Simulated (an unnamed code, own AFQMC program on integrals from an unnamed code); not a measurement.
# GeH− (singlet): quantum Monte Carlo beside coupled cluster at distance Ge1–H2 = 1.633 Å, aug-cc-pVDZ

How near does AFQMC come to the top of the ladder for GeH− (singlet)?

Computed with the unnamed code, Gaussian basis, and an in-house AFQMC program on its integrals; all values are calculated. Level: aug-cc-pVDZ, frozen cores.

To be run: Full CI; PBE (unrestricted); CCSD(T) on RHF; Full CI; r2SCAN (unrestricted); CCSDT(Q) on RHF; PBE0 (unrestricted); CCSDTQ on RHF; B3LYP (unrestricted); wB97M-V (unrestricted); B2PLYP (unrestricted); Phaseless AFQMC, CISD trial on RHF; Phaseless AFQMC, single-determinant trial on RHF; UHF; CCSD(T) on UHF; CCSDT(Q) on UHF; CCSDTQ on UHF; Phaseless AFQMC, CISD trial on UHF; Phaseless AFQMC, single-determinant trial on UHF; Free-projection AFQMC, CISD trial on UHF.

10 further runs of the same task are left out: 10 that didn't finish.

## (1) The system

The geometry derives from a PBE0/def2-TZVPD stationary point (not a proven minimum). One bond is set to the value named and the two fragments are kept rigid. No spin-orbit coupling is included. The filled d shell of Ge may be among the frozen orbitals whatever the setting's name suggests; the logs give the count.

2 atoms, charge -1, spin multiplicity 1.

Atoms are counted from 1 here; the program's logs count them from 0.

Bond lengths: Ge1–H2 1.633 Å.

As a file:

```xyz
2
GeH
Ge    0.0000    0.0000    0.0000
H     0.0000    0.0000    1.6332
```

## (2) Full CI

File in.yaml:

```yaml
crystal:
  periodic: [false, false, false]
  atoms:
    - {symbol: Ge, position_ang: [0.000000, 0.000000, 0.000000]}
    - {symbol: H, position_ang: [0.000000, 0.000000, 1.633171]}
basis:
  gaussian: {orbitals: aug-cc-pVDZ}
total_charge: -1
correlation: {method: fci, electrons: outside_noble_gas}
```

The run is started by

```
$ dft run in.yaml --threads 1 --pin off --events-out ev --progress --plain --max-ram 16896MiB --backend cuda --devices 0, --max-vram 18GiB
```

The program printed, cut to the lines that bear on the results:

```text
Functional definition: HF
  name "HF"
  cite "Fock, Z. Phys. 61, 126 (1930) doi:10.1007/BF01340294"
  parent pbe
[...]
779 factors; integrals over basis functions are off by at most 1.9e-7 eV
[...]
mean field -56486.59079169 eV, -2075.8439236083 hartree, gradient 1.9e-6 eV, S^2 0.000000; 5 other end points of the search recorded, 0 dependent functions left out; unrestricted orbitals would lower it
14 core orbitals not correlated: weight in the atoms' cores, before any rotation towards them, 1.000 or more for the frozen orbitals, at most 0.000 for the correlated occupied ones
reference -56486.59079169 eV, -2075.8439236083 hartree; 3, 3 occupied and 28, 28 virtual orbitals, 779 factors
state -56489.99346662 eV, -2075.9689696054 hartree
Total energy: -56489.99346662 eV, -2075.9689696054 hartree
```

Run time: 13 s. Hardware: 1 × NVIDIA H100 80GB HBM3 with 1 thread of AMD EPYC 7R13 (Zen 3), shared host; peak host memory 1.5 GiB.

From the report: 5,065,957 determinants, symmetry A1.

## (3) PBE (unrestricted)

in.yaml, as its differences from that of step 2:

```diff
@@ -8,2 +8,4 @@
 total_charge: -1
-correlation: {method: fci, electrons: outside_noble_gas}
+magnetization: {spin_polarized: true, initial_magnetization: 0}
+hamiltonian: {xc: {name: PBE}}
+output: {orbitals: {seedname: orbitals}}
```

The run is started by

```
$ dft run in.yaml --threads 1 --pin off --events-out ev --progress --plain --max-ram 5632MiB --backend cpu
```

The program printed, cut to the lines that bear on the results:

```text
Functional definition: PBE
  name "PBE"
  cite "Perdew, Burke & Ernzerhof, Phys. Rev. Lett. 77, 3865 (1996) doi:10.1103/PhysRevLett.77.3865"
  parent pbe
[...]
503 factors; their error is unknown
[...]
mean field -56524.00613459 eV, -2077.2189120986 hartree, gradient 2.6e-5 eV, S^2 1.004797; 9 other end points of the search recorded, 0 dependent functions left out
reference -56524.00616504 eV, -2077.2189132177 hartree; 17, 17 occupied and 28, 28 virtual orbitals, 503 factors
Total energy: -56524.00616504 eV, -2077.2189132177 hartree
```

It took 3.5 s on 1 thread of AMD EPYC 7R13 (Zen 3), shared host; peak memory 1.5 GiB.

From the report: ⟨S²⟩ of the determinant 1.005 (pure singlet: 0.00). The determinant is far from a pure spin state, so its energy mixes those of several spin states (harmless only where they are near-degenerate, as at dissociation).

## (4) CCSD(T) on RHF

File in.yaml:

```yaml
crystal:
  periodic: [false, false, false]
  atoms:
    - {symbol: Ge, position_ang: [0.000000, 0.000000, 0.000000]}
    - {symbol: H, position_ang: [0.000000, 0.000000, 1.633171]}
basis:
  gaussian: {orbitals: aug-cc-pVDZ}
total_charge: -1
magnetization: {spin_polarized: false}
correlation: {method: ccsd_t, electrons: outside_noble_gas, hamiltonian_folder: ham}
```

The run is started by

```
$ dft run in.yaml --threads 1 --pin off --events-out ev --progress --plain --max-ram 16896MiB --backend cuda --devices 0, --max-vram 18GiB
```

The program printed, cut to the lines that bear on the results:

```text
Functional definition: HF
  name "HF"
  cite "Fock, Z. Phys. 61, 126 (1930) doi:10.1007/BF01340294"
  parent pbe
[...]
493 factors; integrals over basis functions are off by at most 8.3e-4 eV
[...]
mean field -56486.59076640 eV, -2075.8439226789 hartree, gradient 1.8e-6 eV, S^2 0.000000; 5 other end points of the search recorded, 0 dependent functions left out; unrestricted orbitals would lower it
[...]
reference -56486.59076640 eV, -2075.8439226789 hartree; 3, 3 occupied and 28, 28 virtual orbitals, 493 factors
second order -2.42250590 eV of doubles, -0.00000000 eV of singles
cycle   1  -3.11293562 eV  change   -1.0e-3 eV  update   4.2e-3
[...]
cycle   9  -3.11914847 eV  change    5.7e-6 eV  update   7.2e-6
perturbative correction -0.12770124 eV, -0.0046929339 hartree
Total energy: -56489.83761611 eV, -2075.9632422049 hartree
```

Run time: 4.6 s. Hardware: 1 × NVIDIA H100 80GB HBM3 with 1 thread of AMD EPYC 7R13 (Zen 3), shared host; peak host memory 1.5 GiB.

From the report: correlation -3.2468 eV; T1 0.012; largest double amplitude 0.16.

This run also writes the integrals to the folder ham.

## (5) Full CI

File in.yaml:

```yaml
hamiltonian:
  integrals:
    folder: ../ham
correlation: {method: fci}
```

Launched as before.

The program printed:

```text
Functional definition: HF
  name "HF"
  cite "Fock, Z. Phys. 61, 126 (1930) doi:10.1007/BF01340294"
  parent pbe
  exchange = exact_x
  correlation = 0
reference -56486.59076640 eV, -2075.8439226789 hartree; 3, 3 occupied and 28, 28 virtual orbitals, 493 factors
state -56489.99344132 eV, -2075.9689686758 hartree
Total energy: -56489.99344132 eV, -2075.9689686758 hartree
```

It took 4.9 s on 1 × NVIDIA H100 80GB HBM3 with 1 thread of AMD EPYC 7R13 (Zen 3), shared host; peak host memory 1.5 GiB.

From the report: 5,065,957 determinants.

## (6) r2SCAN (unrestricted)

File in.yaml:

```yaml
crystal:
  periodic: [false, false, false]
  atoms:
    - {symbol: Ge, position_ang: [0.000000, 0.000000, 0.000000]}
    - {symbol: H, position_ang: [0.000000, 0.000000, 1.633171]}
basis:
  gaussian: {orbitals: aug-cc-pVDZ}
total_charge: -1
magnetization: {spin_polarized: true, initial_magnetization: 0}
hamiltonian: {xc: {name: r2SCAN}}
```

The run is started by

```
$ dft run in.yaml --threads 1 --pin off --events-out ev --progress --plain --max-ram 5632MiB --backend cpu
```

The program printed, cut to the lines that bear on the results:

```text
Functional definition: r2SCAN
  name "r2SCAN"
  cite "Furness, Kaplan, Ning, Perdew & Sun, J. Phys. Chem. Lett. 11, 8208 (2020) doi:10.1021/acs.jpclett.0c02405"
  cite "Furness, Kaplan, Ning, Perdew & Sun, J. Phys. Chem. Lett. 11, 9248 (2020) doi:10.1021/acs.jpclett.0c03077"
  parent r2scan
[...]
503 factors; their error is unknown
[...]
mean field -56532.33417362 eV, -2077.5249618881 hartree, gradient 8.9e-5 eV, S^2 1.011718; 8 other end points of the search recorded, 0 dependent functions left out
reference -56532.33422399 eV, -2077.5249637391 hartree; 17, 17 occupied and 28, 28 virtual orbitals, 503 factors
Total energy: -56532.33422399 eV, -2077.5249637391 hartree
```

Run time: 8 s. Hardware: 1 thread of AMD EPYC 7R13 (Zen 3), shared host; peak memory 1.5 GiB.

From the report: ⟨S²⟩ of the determinant 1.012 (pure singlet: 0.00). The determinant is far from a pure spin state, so its energy mixes those of several spin states (harmless only where they are near-degenerate, as at dissociation).

## (7) CCSDT(Q) on RHF

in.yaml, as its differences from that of step 6:

```diff
@@ -8,3 +8,3 @@
 total_charge: -1
-magnetization: {spin_polarized: true, initial_magnetization: 0}
-hamiltonian: {xc: {name: r2SCAN}}
+magnetization: {spin_polarized: false}
+correlation: {method: ccsdt_q, electrons: outside_noble_gas}
```

The run is started by

```
$ dft run in.yaml --threads 1 --pin off --events-out ev --progress --plain --max-ram 16896MiB --backend cuda --devices 0, --max-vram 18GiB
```

The program printed, cut to the lines that bear on the results:

```text
Functional definition: HF
  name "HF"
  cite "Fock, Z. Phys. 61, 126 (1930) doi:10.1007/BF01340294"
  parent pbe
[...]
779 factors; integrals over basis functions are off by at most 1.9e-7 eV
[...]
mean field -56486.59079169 eV, -2075.8439236083 hartree, gradient 1.9e-6 eV, S^2 0.000000; 5 other end points of the search recorded, 0 dependent functions left out; unrestricted orbitals would lower it
[...]
reference -56486.59079169 eV, -2075.8439236083 hartree; 3, 3 occupied and 28, 28 virtual orbitals, 779 factors
second order -2.42251055 eV of doubles, -0.00000000 eV of singles
cycle   1  -2.88106246 eV  change   -4.6e-1 eV  update   7.6e-2
[...]
cycle  20  -3.37364159 eV  change    5.4e-7 eV  update   6.0e-7
perturbative correction -0.03646297 eV, -0.0013399895 hartree
WARN: these amplitudes may be one of several solutions (largest doubles amplitude 0.63, level shift 0.00 eV)
Total energy: -56490.00089626 eV, -2075.9692426396 hartree
```

It took 3 s on 1 × NVIDIA H100 80GB HBM3 with 1 thread of AMD EPYC 7R13 (Zen 3), shared host; peak host memory 1.5 GiB.

From the report: correlation -3.4101 eV; T1 0.013; largest double amplitude 0.63. The report flags that the cluster equations may have other roots.

## (8) PBE0 (unrestricted)

in.yaml, as its differences from that of step 7:

```diff
@@ -8,3 +8,4 @@
 total_charge: -1
-magnetization: {spin_polarized: false}
-correlation: {method: ccsdt_q, electrons: outside_noble_gas}
+magnetization: {spin_polarized: true, initial_magnetization: 0}
+hamiltonian: {xc: {name: PBE0}}
+output: {orbitals: {seedname: orbitals}}
```

The run is started by

```
$ dft run in.yaml --threads 1 --pin off --events-out ev --progress --plain --max-ram 5632MiB --backend cpu
```

The program printed, cut to the lines that bear on the results:

```text
Functional definition: PBE0
  name "PBE0"
  cite "Adamo & Barone, J. Chem. Phys. 110, 6158 (1999) doi:10.1063/1.478522"
  cite "Perdew, Burke & Ernzerhof, Phys. Rev. Lett. 77, 3865 (1996) doi:10.1103/PhysRevLett.77.3865"
  parent pbe
[...]
493 factors; integrals over basis functions are off by at most 8.3e-4 eV
[...]
mean field -56525.44893123 eV, -2077.2719338973 hartree, gradient 7.1e-5 eV, S^2 1.008124; 4 other end points of the search recorded, 0 dependent functions left out
reference -56525.44895456 eV, -2077.2719347546 hartree; 17, 17 occupied and 28, 28 virtual orbitals, 493 factors
Total energy: -56525.44895456 eV, -2077.2719347546 hartree
```

Wall time 2.6 s (1 thread of AMD EPYC 7R13 (Zen 3), shared host); peak memory 1.5 GiB.

From the report: ⟨S²⟩ of the determinant 1.008 (pure singlet: 0.00). The determinant is far from a pure spin state, so its energy mixes those of several spin states (harmless only where they are near-degenerate, as at dissociation).

## (9) CCSDTQ on RHF

File in.yaml:

```yaml
crystal:
  periodic: [false, false, false]
  atoms:
    - {symbol: Ge, position_ang: [0.000000, 0.000000, 0.000000]}
    - {symbol: H, position_ang: [0.000000, 0.000000, 1.633171]}
basis:
  gaussian: {orbitals: aug-cc-pVDZ}
total_charge: -1
magnetization: {spin_polarized: false}
correlation: {method: ccsdtq, electrons: outside_noble_gas}
```

The run is started by

```
$ dft run in.yaml --threads 1 --pin off --events-out ev --progress --plain --max-ram 16896MiB --backend cuda --devices 0, --max-vram 18GiB
```

The program printed, cut to the lines that bear on the results:

```text
Functional definition: HF
  name "HF"
  cite "Fock, Z. Phys. 61, 126 (1930) doi:10.1007/BF01340294"
  parent pbe
[...]
779 factors; integrals over basis functions are off by at most 1.9e-7 eV
[...]
mean field -56486.59079169 eV, -2075.8439236083 hartree, gradient 1.9e-6 eV, S^2 0.000000; 5 other end points of the search recorded, 0 dependent functions left out; unrestricted orbitals would lower it
[...]
reference -56486.59079169 eV, -2075.8439236083 hartree; 3, 3 occupied and 28, 28 virtual orbitals, 779 factors
second order -2.42251055 eV of doubles, -0.00000000 eV of singles
cycle   1  -2.88106246 eV  change   -4.6e-1 eV  update   7.6e-2
[...]
cycle  25  -3.40193321 eV  change   -1.9e-7 eV  update   5.1e-7
WARN: these amplitudes may be one of several solutions (largest doubles amplitude 0.69, level shift 0.00 eV)
Total energy: -56489.99272490 eV, -2075.9689423478 hartree
```

It took 5.5 s on 1 × NVIDIA H100 80GB HBM3 with 1 thread of AMD EPYC 7R13 (Zen 3), shared host; peak host memory 1.5 GiB.

From the report: correlation -3.4019 eV; T1 0.013; largest double amplitude 0.69. The report flags that the cluster equations may have other roots.

## (10) B3LYP (unrestricted)

in.yaml, as its differences from that of step 9:

```diff
@@ -8,3 +8,3 @@
 total_charge: -1
-magnetization: {spin_polarized: false}
-correlation: {method: ccsdtq, electrons: outside_noble_gas}
+magnetization: {spin_polarized: true, initial_magnetization: 0}
+hamiltonian: {xc: {name: B3LYP}}
```

The run is started by

```
$ dft run in.yaml --threads 1 --pin off --events-out ev --progress --plain --max-ram 5632MiB --backend cpu
```

The program printed, cut to the lines that bear on the results:

```text
Functional definition: B3LYP
  name "B3LYP"
  cite "Stephens, Devlin, Chabalowski & Frisch, J. Phys. Chem. 98, 11623 (1994) doi:10.1021/j100096a001"
  cite "Becke, Phys. Rev. A 38, 3098 (1988) doi:10.1103/PhysRevA.38.3098"
  cite "Lee, Yang & Parr, Phys. Rev. B 37, 785 (1988) doi:10.1103/PhysRevB.37.785"
  cite "Vosko, Wilk & Nusair, Can. J. Phys. 58, 1200 (1980) doi:10.1139/p80-159"
[...]
493 factors; integrals over basis functions are off by at most 8.3e-4 eV
[...]
mean field -56534.07341334 eV, -2077.5888777690 hartree, gradient 1.4e-5 eV, S^2 1.005041; 8 other end points of the search recorded, 0 dependent functions left out
reference -56534.07356706 eV, -2077.5888834179 hartree; 17, 17 occupied and 28, 28 virtual orbitals, 493 factors
Total energy: -56534.07356706 eV, -2077.5888834179 hartree
```

Run time: 4.2 s. Hardware: 1 thread of AMD EPYC 7R13 (Zen 3), shared host; peak memory 1.5 GiB.

From the report: ⟨S²⟩ of the determinant 1.005 (pure singlet: 0.00). The determinant is far from a pure spin state, so its energy mixes those of several spin states (harmless only where they are near-degenerate, as at dissociation).

## (11) wB97M-V (unrestricted)

in.yaml, as its differences from that of step 10:

```diff
@@ -9,2 +9,3 @@
 magnetization: {spin_polarized: true, initial_magnetization: 0}
-hamiltonian: {xc: {name: B3LYP}}
+hamiltonian: {xc: {name: wB97M-V}}
+output: {orbitals: {seedname: orbitals}}
```

Launched as before.

The program printed, cut to the lines that bear on the results:

```text
Functional definition: wB97M-V
  name "wB97M-V"
  cite "Mardirossian & Head-Gordon, J. Chem. Phys. 144, 214110 (2016) doi:10.1063/1.4952647"
  cite "Becke, J. Chem. Phys. 107, 8554 (1997) doi:10.1063/1.475007"
  cite "Vydrov & Van Voorhis, J. Chem. Phys. 133, 244103 (2010) doi:10.1063/1.3521275"
  # Of w^i u^j: cxij and so on, Table III.
[...]
  gx(w, u) = 1 - cx + cx01*u + cx10*w
[...]
493 factors; integrals over basis functions are off by at most 8.3e-4 eV
170 factors; integrals over basis functions are off by at most 6.0e-4 eV
[...]
mean field -56529.35244497 eV, -2077.4153853812 hartree, gradient 2.2e-5 eV, S^2 1.005476; 4 other end points of the search recorded, 0 dependent functions left out
reference -56529.35247195 eV, -2077.4153863728 hartree; 17, 17 occupied and 28, 28 virtual orbitals, 493 factors
Total energy: -56529.35247195 eV, -2077.4153863728 hartree
```

Run time: 6.5 s. Hardware: 1 thread of AMD EPYC 7R13 (Zen 3), shared host; peak memory 1.5 GiB.

From the report: ⟨S²⟩ of the determinant 1.005 (pure singlet: 0.00). The determinant is far from a pure spin state, so its energy mixes those of several spin states (harmless only where they are near-degenerate, as at dissociation).

## (12) B2PLYP (unrestricted)

in.yaml, as its differences from that of step 11:

```diff
@@ -9,3 +9,3 @@
 magnetization: {spin_polarized: true, initial_magnetization: 0}
-hamiltonian: {xc: {name: wB97M-V}}
-output: {orbitals: {seedname: orbitals}}
+hamiltonian: {xc: {name: B2PLYP}}
+correlation: {electrons: outside_noble_gas}
```

The command is unchanged.

The program printed, cut to the lines that bear on the results:

```text
Functional definition: B2PLYP
  name "B2PLYP"
  cite "Grimme, J. Chem. Phys. 124, 034108 (2006) doi:10.1063/1.2148954"
  cite "Becke, Phys. Rev. A 38, 3098 (1988) doi:10.1103/PhysRevA.38.3098"
  cite "Lee, Yang & Parr, Phys. Rev. B 37, 785 (1988) doi:10.1103/PhysRevB.37.785"
[...]
493 factors; integrals over basis functions are off by at most 8.3e-4 eV
[...]
mean field -56520.45676865 eV, -2077.0884753061 hartree, gradient 1.4e-6 eV, S^2 1.011221; 3 other end points of the search recorded, 0 dependent functions left out
14 core orbitals not correlated: weight in the atoms' cores, before any rotation towards them, 1.000 or more for the frozen orbitals, at most 0.000 for the correlated occupied ones
reference -56520.45686469 eV, -2077.0884788355 hartree; 3, 3 occupied and 28, 28 virtual orbitals, 493 factors
second order -2.68786525 eV of doubles, -0.00000000 eV of singles
Total energy: -56521.18258830 eV, -2077.1151486866 hartree
```

It took 1.9 s on 1 thread of AMD EPYC 7R13 (Zen 3), shared host; peak memory 1.5 GiB.

From the report: ⟨S²⟩ of the determinant 1.011 (pure singlet: 0.00). The determinant is far from a pure spin state, so its energy mixes those of several spin states (harmless only where they are near-degenerate, as at dissociation).

## (13) Phaseless AFQMC, CISD trial on RHF

It reads the integrals that the CCSD(T) run on this determinant wrote.

The run is started by

```
$ afqmc ham --method phaseless --trial cisd --walkers 4000 --populations 20 --least-time 60 --time-step 0.005 --steps-per-block 50 --equilibration-blocks 28 --max-blocks 4000 --target-error 0.00015 --factor-cut 1e-05 --seed 6972 --release-times 0.24,0.51,0.99,1.62,2.4 --release-step 0.03 --release-every 3 --taylor-order 6
```

The program printed:

```text
orbitals 31  electrons 3 3  factors 224 of 493
reference energy -2075.84392268 Eh
CCSD correlation -0.11462662 Eh in 13 cycles, weight of the determinant in the CISD state 0.8525
energy of the start -2075.958547 Eh
 block  time / (1/Eh)  mean weight  energy / Eh
     1     0.250  1.0000  -2075.957716
     2     0.500  1.0000  -2075.957839
     3     0.750  1.0000  -2075.958306
     4     1.000  1.0000  -2075.958847
     5     1.250  1.0001  -2075.959332
     6     1.500  0.9999  -2075.959791
     7     1.750  0.9999  -2075.960264
     8     2.000  0.9999  -2075.960609
     9     2.250  0.9998  -2075.960991
    10     2.500  1.0000  -2075.961260
    11     2.750  1.0000  -2075.961484
    12     3.000  1.0000  -2075.961609
    13     3.250  1.0000  -2075.962039
    14     3.500  1.0001  -2075.961947
    15     3.750  1.0001  -2075.962178
    16     4.000  1.0000  -2075.962145
    17     4.250  1.0001  -2075.962372
    18     4.500  1.0000  -2075.962294
    19     4.750  1.0000  -2075.962461
    20     5.000  1.0000  -2075.962512
    21     5.250  1.0000  -2075.962672
    22     5.500  1.0001  -2075.962960
    23     5.750  0.9999  -2075.962904
    24     6.000  1.0000  -2075.962772
    25     6.250  1.0001  -2075.962996
    26     6.500  0.9999  -2075.962906
    27     6.750  0.9998  -2075.963063
    28     7.000  1.0000  -2075.963341
    29     7.250  1.0000  -2075.963373
    30     7.500  0.9999  -2075.962749
    31     7.750  1.0000  -2075.963002
    32     8.000  1.0000  -2075.962780
    33     8.250  1.0000  -2075.962726
    34     8.500  1.0001  -2075.963120
    35     8.750  1.0001  -2075.963137
    36     9.000  0.9999  -2075.963069
    37     9.250  0.9999  -2075.963178
    38     9.500  1.0002  -2075.963205
    39     9.750  1.0001  -2075.963148
    40    10.000  1.0000  -2075.963519
    41    10.250  1.0002  -2075.963509
    42    10.500  1.0002  -2075.963156
    43    10.750  1.0001  -2075.963129
    44    11.000  1.0000  -2075.963302
    45    11.250  1.0000  -2075.963494
    46    11.500  1.0001  -2075.963437
    47    11.750  1.0000  -2075.963180
    48    12.000  0.9999  -2075.963209
    49    12.250  0.9998  -2075.963053
    50    12.500  1.0001  -2075.963316
    51    12.750  1.0001  -2075.963521
    52    13.000  0.9998  -2075.963559
    53    13.250  1.0000  -2075.963515
    54    13.500  1.0001  -2075.963493
    55    13.750  0.9999  -2075.963750
    56    14.000  1.0000  -2075.963941
    57    14.250  1.0000  -2075.964054
    58    14.500  1.0000  -2075.963840
    59    14.750  1.0000  -2075.963619
    60    15.000  1.0000  -2075.964040
    61    15.250  0.9998  -2075.963930
    62    15.500  1.0000  -2075.964449
    63    15.750  1.0001  -2075.964248
    64    16.000  0.9999  -2075.964374
    65    16.250  1.0002  -2075.964184
    66    16.500  0.9999  -2075.964629
    67    16.750  0.9999  -2075.964899
    68    17.000  1.0001  -2075.964497
    69    17.250  1.0001  -2075.964206
    70    17.500  1.0000  -2075.964163
    71    17.750  1.0000  -2075.963788
    72    18.000  1.0001  -2075.964070
    73    18.250  1.0000  -2075.963851
    74    18.500  1.0001  -2075.963960
    75    18.750  1.0000  -2075.963600
    76    19.000  0.9998  -2075.963601
    77    19.250  0.9999  -2075.964033
    78    19.500  1.0000  -2075.963851
error from the spread of 20 populations
released: time / (1/Eh)  energy / Eh  error  mean overlap
  0.24  -2075.963724  0.000120  0.9996
  0.51  -2075.963798  0.000102  1.0003
  0.99  -2075.964015  0.000114  0.9961
  1.62  -2075.964025  0.000115  0.9967
  2.40  -2075.964116  0.000075  0.9965
energy -2075.963629 +/- 0.000119 Eh
```

Energy -56489.8481 ± 0.0032 eV. The run doesn't count as converged. Caveats: constraint bias not in the error; halves of the run differ.

(Continued in part 2 of 2.)
